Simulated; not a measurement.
# CH7B2GaO: one molecule under many settings

How do the results and run time of CH7B2GaO respond when the settings are drawn wide?

Program: an electronic-structure code, Gaussian basis. Level of theory: the settings change from run to run. These are calculated values, not measurements.

### Step 1. The relaxed structure

An earlier PBE0-D4 in a triple-zeta def2 set relaxation fixed the geometry.

SMILES `[BH2][Ga]([CH3])[BH]O`, 12 atoms, charge 0, spin multiplicity 1.

Atoms are counted from 1 here; the program's logs count them from 0.

Bond lengths: B1–Ga2 2.064 Å, B1–H6 1.200 Å, B1–H7 1.200 Å, Ga2–C3 1.998 Å, Ga2–B4 2.148 Å, C3–H8 1.095 Å, C3–H9 1.090 Å, C3–H10 1.096 Å, B4–O5 1.354 Å, B4–H11 1.202 Å, O5–H12 0.962 Å. Angles: Ga2–B1–H6 122.5°, Ga2–B1–H7 122.5°, H6–B1–H7 115.0°, B1–Ga2–C3 121.0°, B1–Ga2–B4 127.4°, C3–Ga2–B4 111.6°, Ga2–C3–H8 110.7°, Ga2–C3–H9 113.6°, Ga2–C3–H10 109.3°, H8–C3–H9 108.1°, H8–C3–H10 107.1°, H9–C3–H10 107.7°, Ga2–B4–O5 119.5°, Ga2–B4–H11 126.5°, O5–B4–H11 113.9°, B4–O5–H12 113.6°.

### Step 2. SVWN5/6-31G

Options: charge +1, multiplicity 2, density fitting with cc-pVTZ-jkfit, finite nuclei.

in.yaml

```yaml
crystal:
  periodic: [false, false, false]
  atoms:
    - {symbol: B, position_ang: [-1.813313, -0.245675, 1.692392]}
    - {symbol: Ga, position_ang: [-0.367390, -0.022345, 0.237044]}
    - {symbol: C, position_ang: [1.475222, -0.751375, 0.494853]}
    - {symbol: B, position_ang: [-0.563015, 0.982189, -1.651227]}
    - {symbol: O, position_ang: [0.519608, 1.109382, -2.454085]}
    - {symbol: H, position_ang: [-1.976991, 0.558300, 2.568511]}
    - {symbol: H, position_ang: [-2.570928, -1.176576, 1.710499]}
    - {symbol: H, position_ang: [1.778284, -1.351730, -0.368980]}
    - {symbol: H, position_ang: [1.581195, -1.365788, 1.388980]}
    - {symbol: H, position_ang: [2.184980, 0.079544, 0.575124]}
    - {symbol: H, position_ang: [-1.565521, 1.468396, -2.103057]}
    - {symbol: H, position_ang: [1.317859, 0.715698, -2.090044]}
basis:
  gaussian: {orbitals: 6-31G, fitting: {mean_field: cc-pVTZ-jkfit}, nuclear_model: gaussian}
total_charge: 1
magnetization: {spin_polarized: true, initial_magnetization: 1}
hamiltonian: {xc: {name: SVWN5}}
output: {forces: true}
```

Launch:

```bash
> dft run in.yaml --threads 4 --pin off --events-out ev --progress --plain --max-ram 10444MiB
```

What it wrote:

```text
Functional definition: SVWN5
  name "SVWN5"
  cite "Dirac, Proc. Camb. Phil. Soc. 26, 376 (1930) doi:10.1017/S0305004100016108"
  cite "Slater, Phys. Rev. 81, 385 (1951) doi:10.1103/PhysRev.81.385"
  cite "Vosko, Wilk & Nusair, Can. J. Phys. 58, 1200 (1980) doi:10.1139/p80-159"
  exchange = slater_x
  correlation = vwn5_c
733 factors; integrals over basis functions are off by at most 2.4e-2 eV
mean field evaluation 1: about -56764.4638 eV, gradient 7.1e1 eV
mean field evaluation 2: about -56599.0716 eV, gradient 1.5e2 eV
mean field evaluation 4: about -56783.2527 eV, gradient 1.6e1 eV
mean field evaluation 8: about -56785.3593 eV, gradient 2.1e0 eV
mean field evaluation 16: about -56785.4038 eV, gradient 7.8e-4 eV
mean field evaluation 32: about -56785.2488 eV, gradient 1.1e0 eV
mean field -56785.40382145 eV, -2086.8250999090 hartree, gradient 3.7e-6 eV, S^2 0.751536; 3 other end points of the search recorded, 0 dependent functions left out
the calculation of the forces begins
reference -56785.40386112 eV, -2086.8251013670 hartree; 31, 30 occupied and 48, 49 virtual orbitals, 733 factors
Total energy: -56785.40386112 eV, -2086.8251013670 hartree
Atom 0 at    -1.813313    -0.245675     1.692392 Å, force    -0.916556     0.378415    -0.129393 eV/Å
Atom 1 at    -0.367390    -0.022345     0.237044 Å, force     1.227005    -1.013986     1.178433 eV/Å
Atom 2 at     1.475222    -0.751375     0.494853 Å, force    -1.052026     0.848357    -0.815653 eV/Å
Atom 3 at    -0.563015     0.982189    -1.651227 Å, force     0.118914     1.069573    -2.101524 eV/Å
Atom 4 at     0.519608     1.109382    -2.454085 Å, force    -1.900069    -0.308824     1.589086 eV/Å
Atom 5 at    -1.976991     0.558300     2.568511 Å, force     0.521882     0.340840     0.014854 eV/Å
Atom 6 at    -2.570928    -1.176576     1.710499 Å, force     0.255668    -0.432668    -0.368002 eV/Å
Atom 7 at     1.778284    -1.351730    -0.368980 Å, force     0.099391    -0.353429    -0.288138 eV/Å
Atom 8 at     1.581195    -1.365788     1.388980 Å, force    -0.230292    -0.275517     0.468502 eV/Å
Atom 9 at     2.184980     0.079544     0.575124 Å, force     0.279794     0.347012     0.121000 eV/Å
Atom 10 at    -1.565521     1.468396    -2.103057 Å, force    -0.480967    -0.157164     0.525449 eV/Å
Atom 11 at     1.317859     0.715698    -2.090044 Å, force     2.077255    -0.442609    -0.194615 eV/Å
Dipole moment:     0.028784    -0.030682     0.080806 e Å
```

Wall time 0.8 s (4 threads of Intel Xeon Platinum 8488C, shared host).

Largest force 2.496 eV/Å, ⟨S²⟩ 0.752.

### Step 3. BLYP/def2-SVPD

Set apart from the defaults: D3(BJ) with three-body dispersion.

Edit in.yaml of step 2 so:

```diff
@@ -16,6 +16,4 @@
 basis:
-  gaussian: {orbitals: 6-31G, fitting: {mean_field: cc-pVTZ-jkfit}, nuclear_model: gaussian}
-total_charge: 1
-magnetization: {spin_polarized: true, initial_magnetization: 1}
-hamiltonian: {xc: {name: SVWN5}}
+  gaussian: {orbitals: def2-SVPD}
+hamiltonian: {xc: {name: BLYP}, dispersion: d3bjatm}
 output: {forces: true}
```

The command is unchanged.

What it wrote:

```text
Functional definition: BLYP
  name "BLYP"
  cite "Becke, Phys. Rev. A 38, 3098 (1988) doi:10.1103/PhysRevA.38.3098"
  cite "Lee, Yang & Parr, Phys. Rev. B 37, 785 (1988) doi:10.1103/PhysRevB.37.785"
  parameter beta = 0.0042
  parameter a = 0.04918
  parameter b = 0.132
  parameter c = 0.2533
  parameter d = 0.349
  exchange = b88_x(beta = beta)
  correlation = lyp_c(a = a, b = b, c = c, d = d)
1535 factors; their error is unknown
mean field evaluation 1: about -56901.9902 eV, gradient 8.8e1 eV
mean field evaluation 2: about -56838.5167 eV, gradient 1.8e2 eV
mean field evaluation 4: about -56917.8811 eV, gradient 1.4e1 eV
mean field evaluation 8: about -56918.2679 eV, gradient 9.1e-2 eV
mean field evaluation 16: about -56918.2195 eV, gradient 7.1e-5 eV
mean field -56918.21945550 eV, -2091.7059844348 hartree, gradient 2.8e-5 eV, S^2 0.000000; 0 other end points of the search recorded, 0 dependent functions left out
the calculation of the forces begins
reference -56918.21990638 eV, -2091.7060010045 hartree; 31, 31 occupied and 146, 146 virtual orbitals, 1535 factors
Total energy: -56918.67191683 eV, -2091.7226120819 hartree
Atom 0 at    -1.813313    -0.245675     1.692392 Å, force     0.189474     0.008579    -0.145630 eV/Å
Atom 1 at    -0.367390    -0.022345     0.237044 Å, force    -0.375135     0.067005     0.106802 eV/Å
Atom 2 at     1.475222    -0.751375     0.494853 Å, force    -0.093951     0.000734     0.013353 eV/Å
Atom 3 at    -0.563015     0.982189    -1.651227 Å, force    -0.264635    -0.038258     0.208212 eV/Å
Atom 4 at     0.519608     1.109382    -2.454085 Å, force    -0.069773     0.279254    -0.500908 eV/Å
Atom 5 at    -1.976991     0.558300     2.568511 Å, force    -0.035061     0.225227     0.215924 eV/Å
Atom 6 at    -2.570928    -1.176576     1.710499 Å, force    -0.194585    -0.244704    -0.016637 eV/Å
Atom 7 at     1.778284    -1.351730    -0.368980 Å, force     0.140165    -0.253210    -0.384942 eV/Å
Atom 8 at     1.581195    -1.365788     1.388980 Å, force     0.040002    -0.259072     0.377635 eV/Å
Atom 9 at     2.184980     0.079544     0.575124 Å, force     0.307108     0.368513     0.019050 eV/Å
Atom 10 at    -1.565521     1.468396    -2.103057 Å, force    -0.258144     0.106842    -0.080183 eV/Å
Atom 11 at     1.317859     0.715698    -2.090044 Å, force     0.614533    -0.260910     0.187323 eV/Å
Dipole moment:     0.287794    -0.113669     0.062196 e Å
```

Run time: 1.6 s. Hardware: 4 threads of Intel Xeon Platinum 8488C, shared host; peak memory 0.26 GiB.

Largest force 0.693 eV/Å, dipole 1.52 D.

### Step 4. CCSD(T)/def2-SVP

Set apart from the defaults: charge -1, multiplicity 2.

Edit in.yaml of step 3 so:

```diff
@@ -16,4 +16,6 @@
 basis:
-  gaussian: {orbitals: def2-SVPD}
-hamiltonian: {xc: {name: BLYP}, dispersion: d3bjatm}
-output: {forces: true}
+  gaussian: {orbitals: def2-SVP}
+total_charge: -1
+magnetization: {spin_polarized: true, initial_magnetization: 1}
+hamiltonian: {xc: {name: HF}}
+correlation: {method: ccsd_t}
```

The command is unchanged.

What it wrote:

```text
Functional definition: HF
  name "HF"
  cite "Fock, Z. Phys. 61, 126 (1930) doi:10.1007/BF01340294"
  parent pbe
  exchange = exact_x
  correlation = 0
1247 factors; integrals over basis functions are off by at most 1.1e-3 eV
mean field evaluation 1: about -56841.0442 eV, gradient 2.2e1 eV
mean field evaluation 2: about -56841.0990 eV, gradient 2.2e1 eV
mean field evaluation 4: about -56844.7361 eV, gradient 3.0e0 eV
mean field evaluation 8: about -56844.8073 eV, gradient 1.7e-1 eV
mean field evaluation 16: about -56844.2742 eV, gradient 8.1e0 eV
mean field evaluation 32: about -56843.7626 eV, gradient 4.8e0 eV
mean field evaluation 64: about -56844.6663 eV, gradient 1.5e0 eV
mean field evaluation 96: about -56844.8082 eV, gradient 8.7e-3 eV
mean field evaluation 128: about -56842.3310 eV, gradient 8.7e-1 eV
mean field evaluation 160: about -56842.3402 eV, gradient 1.0e0 eV
mean field evaluation 192: about -56842.9641 eV, gradient 8.4e-1 eV
mean field evaluation 224: about -56841.9774 eV, gradient 1.9e-2 eV
mean field evaluation 256: about -56842.4790 eV, gradient 1.3e-1 eV
mean field evaluation 288: about -56842.4043 eV, gradient 1.2e-1 eV
mean field evaluation 320: about -56841.4117 eV, gradient 6.4e-1 eV
mean field evaluation 352: about -56844.6431 eV, gradient 2.8e-4 eV
mean field -56844.89927709 eV, -2089.0115175764 hartree, gradient 3.8e-6 eV, S^2 0.764234; 18 other end points of the search recorded, 0 dependent functions left out
determinant -56844.89927709 eV, -2089.0115175764 hartree, with singles and doubles -56865.85469346 eV, -2089.7816149240 hartree
determinant -56844.80823154 eV, -2089.0081717141 hartree, with singles and doubles -56865.74182606 eV, -2089.7774671235 hartree
determinant -56844.64309657 eV, -2089.0021031159 hartree, with singles and doubles -56865.75427165 eV, -2089.7779244905 hartree
determinant -56843.00638877 eV, -2088.9419552137 hartree, with singles and doubles -56863.63209526 eV, -2089.6999359465 hartree
determinant -56842.48152431 eV, -2088.9226668007 hartree, with singles and doubles -56863.42002355 eV, -2089.6921424549 hartree
determinant -56842.40457867 eV, -2088.9198391004 hartree, with singles and doubles -56863.27808798 eV, -2089.6869264191 hartree
determinant -56841.97751919 eV, -2088.9041449540 hartree, with singles and doubles -56863.15940438 eV, -2089.6825648770 hartree
determinant -56841.44572803 eV, -2088.8846019893 hartree, with singles and doubles -56862.72701525 eV, -2089.6666748698 hartree
determinant -56844.89927709 eV, -2089.0115175764 hartree, with singles and doubles -56865.85493690 eV, -2089.7816238703 hartree
determinant -56844.80823154 eV, -2089.0081717141 hartree, with singles and doubles -56865.74981020 eV, -2089.7777605352 hartree
determinant -56844.64309657 eV, -2089.0021031159 hartree, with singles and doubles -56865.81489456 eV, -2089.7801523414 hartree
13 core orbitals not correlated: weight in the atoms' cores, before any rotation towards them, 1.000 or more for the frozen orbitals, at most 0.000 for the correlated occupied ones
reference -56844.89927709 eV, -2089.0115175764 hartree; 19, 18 occupied and 91, 92 virtual orbitals, 1247 factors
second order -19.71769727 eV of doubles, -0.00000000 eV of singles
cycle   1  -20.95565417 eV  change    5.6e-6 eV  update   3.4e-6
perturbative correction -0.65051435 eV, -0.0239059614 hartree
Total energy: -56866.50544560 eV, -2089.8055296242 hartree
```

It took 2.8 min on 4 threads of Intel Xeon Platinum 8488C, shared host; peak memory 2 GiB.

⟨S²⟩ 0.764, T1 0.017.

### Step 5. PBE0/6-31G

This run has coordinates scaled by 0.96.

in.yaml

```yaml
crystal:
  periodic: [false, false, false]
  atoms:
    - {symbol: B, position_ang: [-1.740780, -0.235848, 1.624696]}
    - {symbol: Ga, position_ang: [-0.352694, -0.021451, 0.227562]}
    - {symbol: C, position_ang: [1.416213, -0.721320, 0.475059]}
    - {symbol: B, position_ang: [-0.540495, 0.942902, -1.585178]}
    - {symbol: O, position_ang: [0.498823, 1.065006, -2.355921]}
    - {symbol: H, position_ang: [-1.897911, 0.535968, 2.465771]}
    - {symbol: H, position_ang: [-2.468091, -1.129513, 1.642079]}
    - {symbol: H, position_ang: [1.707153, -1.297661, -0.354221]}
    - {symbol: H, position_ang: [1.517948, -1.311157, 1.333421]}
    - {symbol: H, position_ang: [2.097581, 0.076362, 0.552119]}
    - {symbol: H, position_ang: [-1.502900, 1.409660, -2.018934]}
    - {symbol: H, position_ang: [1.265144, 0.687070, -2.006442]}
basis:
  gaussian: {orbitals: 6-31G}
hamiltonian: {xc: {name: PBE0}}
output: {forces: true}
```

Same command.

What it wrote:

```text
Functional definition: PBE0
  name "PBE0"
  cite "Adamo & Barone, J. Chem. Phys. 110, 6158 (1999) doi:10.1063/1.478522"
  cite "Perdew, Burke & Ernzerhof, Phys. Rev. Lett. 77, 3865 (1996) doi:10.1103/PhysRevLett.77.3865"
  parent pbe
  parameter a = 0.25
  parameter kappa = 0.804
  parameter beta = 0.06672455060314922
  exchange = (1 - a)*pbe_x(kappa = kappa, mu = beta*pi^2/3) + a*exact_x
  correlation = pbe_c(beta = beta)
928 factors; integrals over basis functions are off by at most 2.9e-4 eV
mean field evaluation 1: about -56897.0708 eV, gradient 6.0e1 eV
mean field evaluation 2: about -56891.4354 eV, gradient 8.0e1 eV
mean field evaluation 4: about -56904.5341 eV, gradient 3.2e0 eV
mean field evaluation 8: about -56904.7175 eV, gradient 1.2e-1 eV
mean field evaluation 16: about -56904.7175 eV, gradient 2.8e-5 eV
mean field -56904.71754861 eV, -2091.2097985085 hartree, gradient 2.8e-5 eV, S^2 0.000000; 0 other end points of the search recorded, 0 dependent functions left out
the calculation of the forces begins
reference -56904.71758173 eV, -2091.2097997257 hartree; 31, 31 occupied and 48, 48 virtual orbitals, 928 factors
Total energy: -56904.71758173 eV, -2091.2097997257 hartree
Atom 0 at    -1.740780    -0.235848     1.624696 Å, force     0.406290     0.068666    -0.418225 eV/Å
Atom 1 at    -0.352694    -0.021451     0.227562 Å, force    -0.490801     0.047499     0.161856 eV/Å
Atom 2 at     1.416213    -0.721320     0.475059 Å, force    -0.748580     0.296813    -0.161929 eV/Å
Atom 3 at    -0.540495     0.942902    -1.585178 Å, force    -2.625558    -0.219667     1.796802 eV/Å
Atom 4 at     0.498823     1.065006    -2.355921 Å, force     0.904776     1.214319    -2.839985 eV/Å
Atom 5 at    -1.897911     0.535968     2.465771 Å, force    -0.169127     0.904903     0.975111 eV/Å
Atom 6 at    -2.468091    -1.129513     1.642079 Å, force    -0.837685    -1.046237     0.010229 eV/Å
Atom 7 at     1.707153    -1.297661    -0.354221 Å, force     0.512557    -1.033204    -1.412272 eV/Å
Atom 8 at     1.517948    -1.311157     1.333421 Å, force     0.139405    -1.022309     1.490830 eV/Å
Atom 9 at     2.097581     0.076362     0.552119 Å, force     1.199630     1.368097     0.167521 eV/Å
Atom 10 at    -1.502900     1.409660    -2.018934 Å, force    -1.082015     0.455457    -0.364598 eV/Å
Atom 11 at     1.265144     0.687070    -2.006442 Å, force     2.791108    -1.034339     0.594658 eV/Å
Dipole moment:     0.347569    -0.168307     0.146872 e Å
```

Run time: 2.1 s. Hardware: 4 threads of Intel Xeon Platinum 8488C, shared host.

Largest force 3.218 eV/Å, dipole 1.98 D.

### Step 6. HSE06/6-31G

Options: multiplicity 3, a grid of angular degree 47, D3(BJ) dispersion.

in.yaml

```yaml
crystal:
  periodic: [false, false, false]
  atoms:
    - {symbol: B, position_ang: [-1.813313, -0.245675, 1.692392]}
    - {symbol: Ga, position_ang: [-0.367390, -0.022345, 0.237044]}
    - {symbol: C, position_ang: [1.475222, -0.751375, 0.494853]}
    - {symbol: B, position_ang: [-0.563015, 0.982189, -1.651227]}
    - {symbol: O, position_ang: [0.519608, 1.109382, -2.454085]}
    - {symbol: H, position_ang: [-1.976991, 0.558300, 2.568511]}
    - {symbol: H, position_ang: [-2.570928, -1.176576, 1.710499]}
    - {symbol: H, position_ang: [1.778284, -1.351730, -0.368980]}
    - {symbol: H, position_ang: [1.581195, -1.365788, 1.388980]}
    - {symbol: H, position_ang: [2.184980, 0.079544, 0.575124]}
    - {symbol: H, position_ang: [-1.565521, 1.468396, -2.103057]}
    - {symbol: H, position_ang: [1.317859, 0.715698, -2.090044]}
basis:
  gaussian: {orbitals: 6-31G, final_grid: {core_spheres: 20, valence_spheres: 16, degree: 47}}
magnetization: {spin_polarized: true, initial_magnetization: 2}
hamiltonian: {xc: {name: HSE06}, dispersion: d3bj}
output: {forces: true}
```

Same command.

What it wrote:

```text
Functional definition: HSE06
  name "HSE06"
  cite "Heyd, Scuseria & Ernzerhof, J. Chem. Phys. 118, 8207 (2003) doi:10.1063/1.1564060"
  cite "Krukau, Vydrov, Izmaylov & Scuseria, J. Chem. Phys. 125, 224106 (2006) doi:10.1063/1.2404663"
  cite "Heyd & Scuseria, J. Chem. Phys. 120, 7274 (2004) doi:10.1063/1.1668634"
  cite "Ernzerhof & Perdew, J. Chem. Phys. 109, 3313 (1998) doi:10.1063/1.476928"
  cite "Perdew, Burke & Ernzerhof, Phys. Rev. Lett. 77, 3865 (1996) doi:10.1103/PhysRevLett.77.3865"
  parent pbe
  parameter a = 0.25
  parameter omega = 0.11/bohr
  # The whole range is PBE's own exchange, as in plane waves. The composition of these papers is wPBEh.
  exchange = pbe_x - a*pbe_x_sr(omega) + a*exact_x_sr(omega)
  correlation = pbe_c
928 factors; integrals over basis functions are off by at most 2.4e-4 eV
133 factors; integrals over basis functions are off by at most 2.9e-7 eV
mean field evaluation 1: about -56892.6545 eV, gradient 4.4e1 eV
mean field evaluation 2: about -56874.2628 eV, gradient 6.7e1 eV
mean field evaluation 4: about -56897.7362 eV, gradient 2.0e1 eV
mean field evaluation 8: about -56902.0694 eV, gradient 1.2e0 eV
mean field evaluation 16: about -56902.2364 eV, gradient 3.8e-1 eV
mean field evaluation 32: about -56901.8642 eV, gradient 5.3e0 eV
mean field -56902.35576053 eV, -2091.1230043973 hartree, gradient 1.8e-6 eV, S^2 2.007063; 6 other end points of the search recorded, 0 dependent functions left out
the calculation of the forces begins
reference -56902.35581239 eV, -2091.1230063034 hartree; 32, 30 occupied and 47, 49 virtual orbitals, 928 factors
Total energy: -56902.50990468 eV, -2091.1286690905 hartree
Atom 0 at    -1.813313    -0.245675     1.692392 Å, force    -0.951594     0.335492    -0.073603 eV/Å
Atom 1 at    -0.367390    -0.022345     0.237044 Å, force     0.341939    -0.349391     0.329246 eV/Å
Atom 2 at     1.475222    -0.751375     0.494853 Å, force     0.211948     0.549582    -0.773477 eV/Å
Atom 3 at    -0.563015     0.982189    -1.651227 Å, force    -1.344192     0.528494    -0.384575 eV/Å
Atom 4 at     0.519608     1.109382    -2.454085 Å, force     0.785501    -0.349870     0.258435 eV/Å
Atom 5 at    -1.976991     0.558300     2.568511 Å, force     0.297125     0.005283     0.004991 eV/Å
Atom 6 at    -2.570928    -1.176576     1.710499 Å, force     0.200961    -0.126026    -0.094772 eV/Å
Atom 7 at     1.778284    -1.351730    -0.368980 Å, force     0.006381    -0.145800     0.014671 eV/Å
Atom 8 at     1.581195    -1.365788     1.388980 Å, force    -0.300523    -0.064249     0.160715 eV/Å
Atom 9 at     2.184980     0.079544     0.575124 Å, force     0.078317     0.007227     0.096835 eV/Å
Atom 10 at    -1.565521     1.468396    -2.103057 Å, force    -0.353830    -0.300600     0.818803 eV/Å
Atom 11 at     1.317859     0.715698    -2.090044 Å, force     1.027967    -0.090142    -0.357268 eV/Å
Dipole moment:     0.265081    -0.192401     0.255052 e Å
```

Run time: 12 s. Hardware: 4 threads of Intel Xeon Platinum 8488C, shared host; peak memory 0.37 GiB.

Largest force 1.495 eV/Å, dipole 1.99 D, ⟨S²⟩ 2.007.

(Continued in part 2 of 2.)
